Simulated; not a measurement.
# Cl on a Rh(111) slab cut from the Fm-3m phase: a probe moved over the surface at fixed height, part 2 of 2

Aim: map the energy of Cl on a Rh(111) slab cut from the Fm-3m phase (12 atoms of substrate and one adsorbate in a 2 × 2 cell) over two coordinates, and find its wells, ridges and stiffness.

DFT PBE+D3(BJ), scalar-relativistic, plane waves, PAW. Earlier steps stand in the parts before.

### 10 A further run, with the input changed

input.yaml reads:

```yaml
crystal:
  lattice:
    - [5.3650160462, 0.0, 0.0]
    - [-2.6825080231, 4.6462401878, 0.0]
    - [0.0, 0.0, 21.6939918225]
  atoms:
    - { symbol: Rh, position: [0.3333333333, 0.1666666667, 0.1843828482] }
    - { symbol: Rh, position: [0.3333333333, 0.6666666667, 0.1843828482] }
    - { symbol: Rh, position: [0.8333333333, 0.1666666667, 0.1843828482] }
    - { symbol: Rh, position: [0.8333333333, 0.6666666667, 0.1843828482] }
    - { symbol: Rh, position: [0.1666666667, 0.3333333333, 0.2833554855] }
    - { symbol: Rh, position: [0.1666666667, 0.8333333333, 0.2833554855] }
    - { symbol: Rh, position: [0.6666666667, 0.3333333333, 0.2833554855] }
    - { symbol: Rh, position: [0.6666666667, 0.8333333333, 0.2833554855] }
    - { symbol: Rh, position: [0.0, 0.0, 0.3823174587] }
    - { symbol: Rh, position: [0.0, 0.5, 0.3823174587] }
    - { symbol: Rh, position: [0.5, 0.0, 0.3823174587] }
    - { symbol: Rh, position: [0.5, 0.5, 0.3823174587] }
    - { symbol: Cl, position: [0.0833333333, 0.1666666667, 0.5113854524] }
kpoints:
  mp_grid: { grid: [6, 6, 1] }
hamiltonian:
  xc: pbe
  pseudopotentials: { kind: paw, paw: { folder: soft_1 } }
  dispersion: d3bj
scf:
  occupations: { method: gaussian, width: 0.1 }
output:
  forces: true
  eigenvalues: true
efield:
  axis: 3
  dipole_correction: true
  ramp_width: 0.04
total_charge: -1
```

Run with:

```
$ dft run input.yaml --threads 2 --pin off --max-ram 6144MiB --backend cpu --events-out ev --progress --plain --runs-dir out
```

The log of the run:

```text
Error: efield: with total_charge ≠ 0 without external_charges — the saw-weighted dipole of a charged cell depends on the ramp position (the isolated-slab reference a dipole correction restores does not exist for a charged slab), so the field energy is ill-defined under the jellium convention; neutralise the cell or drop the efield: block, which crystal.periodic lets a charged slab do
```

Wall time 0.02 s (2 threads of Intel Xeon 6975P-C (Granite Rapids), shared host); peak memory 0.041 GiB.

### 11 Diagnosis

The run ended at the input check. It says: «efield: with total_charge ≠ 0 without external_charges — the saw-weighted dipole of a charged cell depends on the ramp position (the isolated-slab reference a dipole correction restores does not exist for a charged slab) ...»

Look at the input: total_charge is -1. The typed charge changes the electron count, so this is no longer the system that was meant.

Remedy: delete total_charge (the default then holds).

### 12 The run at (1/6, 4/6) of the map's two axes

input.yaml reads:

```yaml
crystal:
  lattice:
    - [5.3650160462, 0.0, 0.0]
    - [-2.6825080231, 4.6462401878, 0.0]
    - [0.0, 0.0, 21.6939918225]
  atoms:
    - { symbol: Rh, position: [0.3333333333, 0.1666666667, 0.1843828482] }
    - { symbol: Rh, position: [0.3333333333, 0.6666666667, 0.1843828482] }
    - { symbol: Rh, position: [0.8333333333, 0.1666666667, 0.1843828482] }
    - { symbol: Rh, position: [0.8333333333, 0.6666666667, 0.1843828482] }
    - { symbol: Rh, position: [0.1666666667, 0.3333333333, 0.2833554855] }
    - { symbol: Rh, position: [0.1666666667, 0.8333333333, 0.2833554855] }
    - { symbol: Rh, position: [0.6666666667, 0.3333333333, 0.2833554855] }
    - { symbol: Rh, position: [0.6666666667, 0.8333333333, 0.2833554855] }
    - { symbol: Rh, position: [0.0, 0.0, 0.3823174587] }
    - { symbol: Rh, position: [0.0, 0.5, 0.3823174587] }
    - { symbol: Rh, position: [0.5, 0.0, 0.3823174587] }
    - { symbol: Rh, position: [0.5, 0.5, 0.3823174587] }
    - { symbol: Cl, position: [0.0833333333, 0.3333333333, 0.5113854524] }
basis:
  ecutwfc: 420
kpoints:
  mp_grid: { grid: [6, 6, 1] }
hamiltonian:
  xc: pbe
  pseudopotentials: { kind: paw, paw: { folder: soft_1 } }
  dispersion: d3bj
scf:
  occupations: { method: gaussian, width: 0.1 }
output:
  forces: true
  eigenvalues: true
efield:
  axis: 3
  dipole_correction: true
  ramp_width: 0.04
```

Run with:

```
$ dft run input.yaml --threads 2 --pin off --max-ram 6144MiB --backend cpu --events-out ev --progress --plain --runs-dir out
```

The log of the run, shortened:

```text
[...]
SCF converged after 12 iterations
Free energy (F): -77914.418526 eV
[...]
E sigma→0 (E₀):  -77914.369578 eV
Entropy (-TS):   -0.097896 eV (-7.530 meV/atom)
Fermi energy:    2.932494 eV
Dipole field:    D = -0.105152 V/Å  (p = -0.314244 e·Å, saw-weighted, corrected)
Work function:   Φ+ = 7.2786 eV   Φ− = 4.9974 eV
Levels:          The Fermi level and band energies are counted from a zero that moves with the ramp; work functions are not
[...]
--- Forces (eV/Å), atoms counted from 1 ---
  atom   1  Rh    -0.00465419     0.00146361    -0.04539475
  atom   2  Rh    -0.01171570     0.00625674    -0.01541112
  atom   3  Rh    -0.01278007     0.00135980    -0.00774352
  atom   4  Rh     0.01896048    -0.00013500     0.02686680
  atom   5  Rh    -0.00893369     0.00366627    -0.01536128
  atom   6  Rh    -0.06866853    -0.05526155     0.28380510
  atom   7  Rh     0.01368487     0.07638847     0.13985530
  atom   8  Rh     0.05927743    -0.03411552     0.04968459
[...]
--- Band table (eV; the first three rows and the last of 20) ---
[...]
```

It took 33 s on 2 threads of Intel Xeon 6975P-C (Granite Rapids), shared host; peak memory 1.6 GiB.

From the log: work function 7.28 eV (top face), 5.00 eV (bottom face); dipole along +c -0.314 e·Å per cell.

### 13 Point (3/6, 2/6) of the map's two axes

input.yaml: that of step 12 with these lines changed.

```diff
@@ -18,3 +18,3 @@
     - { symbol: Rh, position: [0.5, 0.5, 0.3823174587] }
-    - { symbol: Cl, position: [0.0833333333, 0.3333333333, 0.5113854524] }
+    - { symbol: Cl, position: [0.25, 0.1666666667, 0.5113854524] }
 basis:
```

Run with:

```
$ dft run input.yaml --threads 2 --pin off --max-ram 6144MiB --backend cpu --events-out ev --progress --plain --runs-dir out
```

The log of the run, shortened:

```text
Warning: RAYON_NUM_THREADS=2 ignored (pool sized by the plan → 2); use --threads N
[...]
Pseudopotentials: kind: paw
Pseudopotential: Rh, paw, valence charge 17, recommended cutoff 420 eV (normal), <dir>
Pseudopotential: Cl, paw, valence charge 7, recommended cutoff 420 eV (normal), <dir>
Functional definition: PBE
[...]
Crystal: 13 atoms, lattice volume = 540.769 Å³
Basis set: ecut = 420 eV, 10531 PW (Γ), exchange–correlation on 72×72×300 points (8 copies of the dense FFT grid, shifted against one another)
Bands: 127, of which v1, the nominal top of the filled ones, is band 106 counted from 1 (105 counted from 0)
Symmetry: 1 space group operations
Space group: P1 (ITA 1), of the structure as read, at distance tolerance 8.1e-5 Å
k-points: 20 of 36 (time reversal used)
[...]
SCF iter   1: F=—  HF=-77920.369995 eV  |F-HF|=—  |Δ(HF+E_count)|=         —  Δρ=5.93e-2  dr2=2.19e1  ethr=3.10e-3  p=0.000 e·Å  D=1.51e-5 V/Å  ΔV_dip=-0.00 eV  dr2_dipole=1.69e0  V_vac-E_F(+/−)=5.76/5.76 eV  ⟨swp⟩=8.4  Hψ=11182  notcnv=0  defer=34
[...]
WARN: efield: at this solve's end the planar-averaged density reaches 5.83e-5 e/Å³ inside the ramp window [0.7818, 0.9140] (bound 1e-5 e/Å³), and -5.78e-5 e/Å³ on another of its planes; by the running means of the window's planes the mean density over a ramp is at most 1.02e-5 e/Å³, which [...]
SCF converged after 12 iterations
Free energy (F): -77914.427695 eV
[...]
E sigma→0 (E₀):  -77914.379399 eV
Entropy (-TS):   -0.096592 eV (-7.430 meV/atom)
Fermi energy:    2.937204 eV
Dipole field:    D = -0.104385 V/Å  (p = -0.311952 e·Å, saw-weighted, corrected)
Work function:   Φ+ = 7.2642 eV   Φ− = 4.9996 eV
Levels:          The Fermi level and band energies are counted from a zero that moves with the ramp; work functions are not
[...]
--- Forces (eV/Å), atoms counted from 1 ---
  atom   1  Rh    -0.00233260    -0.00397587    -0.01555348
  atom   2  Rh     0.00026782    -0.00259562    -0.03793049
  atom   3  Rh     0.00608769    -0.01977137    -0.00577917
  atom   4  Rh    -0.02205301     0.01946446     0.01248604
  atom   5  Rh    -0.01095419    -0.00851498     0.00092610
  atom   6  Rh    -0.02954441    -0.01536922     0.01548707
  atom   7  Rh     0.01670274     0.02765705    -0.01964033
  atom   8  Rh     0.04859337    -0.00167436     0.51357947
[...]
--- Band table (eV; the first three rows and the last of 20) ---
[...]
```

Wall time 33 s (2 threads of Intel Xeon 6975P-C (Granite Rapids), shared host); peak memory 1.6 GiB.

From the log: work function 7.26 eV (top face), 5.00 eV (bottom face); dipole along +c -0.312 e·Å per cell.

### 14 Energy over the grid

10 points were computed, 26 more follow by symmetry. Energies in meV, from the lowest computed point:

| position of Cl13 along the second surface vector, from above Rh9 ↓, position of Cl13 along the first surface vector, from above Rh9 → | 0/6 | 1/6 | 2/6 | 3/6 | 4/6 | 5/6 |
| --- | --- | --- | --- | --- | --- | --- |
| 5/6 | 22 | 58 | 95 | 95 | 58 | 22 |
| 4/6 | 67 | 95 | 110 | 95 | 67 | 53 |
| 3/6 | 90 | 95 | 95 | 90 | 86 | 86 |
| 2/6 | 67 | 58 | 67 | 86 | 96 | 86 |
| 1/6 | 22 | 22 | 53 | 86 | 86 | 53 |
| 0/6 | 0 | 22 | 67 | 90 | 67 | 22 |

Energy (meV) at eleven even steps along the easiest path on the interpolated surface, from (0/6, 0/6) of the map's two axes: 0, 6, 22, 47, 71, 88, 84, 60, 33, 10, 0.

### 15 Summary of results

This closing draws on all 2 parts.

| quantity | value |
| --- | --- |
| lowest point | the top site over a surface Rh atom, (0/6, 0/6) of the map's two axes |
| highest computed point | (2/6, 4/6) of the map's two axes, 110 meV above the lowest |
| time for all points | 4.2 min on 2 threads, shared host |
| step 5, run with xc_grid 4 (against step 4) | 0.0 meV/atom |
| step 10, run with total_charge -1, ecutwfc left out (against step 9) | refused |

The lowest computed point is at the top site over a surface Rh atom, (0/6, 0/6) of the map's two axes. The grid shows no other well, apart from its symmetry copies. The highest computed point, a threefold hollow over a second-layer Rh atom, (2/6, 4/6) of the map's two axes, lies 110 meV above the lowest. On the interpolated surface the easiest way out of the lowest well to its copy in the next cell or period passes a barrier of about 89 meV. The runs have no spin polarisation, so an open-shell adsorbate far from the surface lies too high. The host is rigid and the atom is kept to this plane, so wells and barriers of the map are not those of diffusion. Spin polarisation is off in the runs that give these values; a magnetic solution could lie lower.
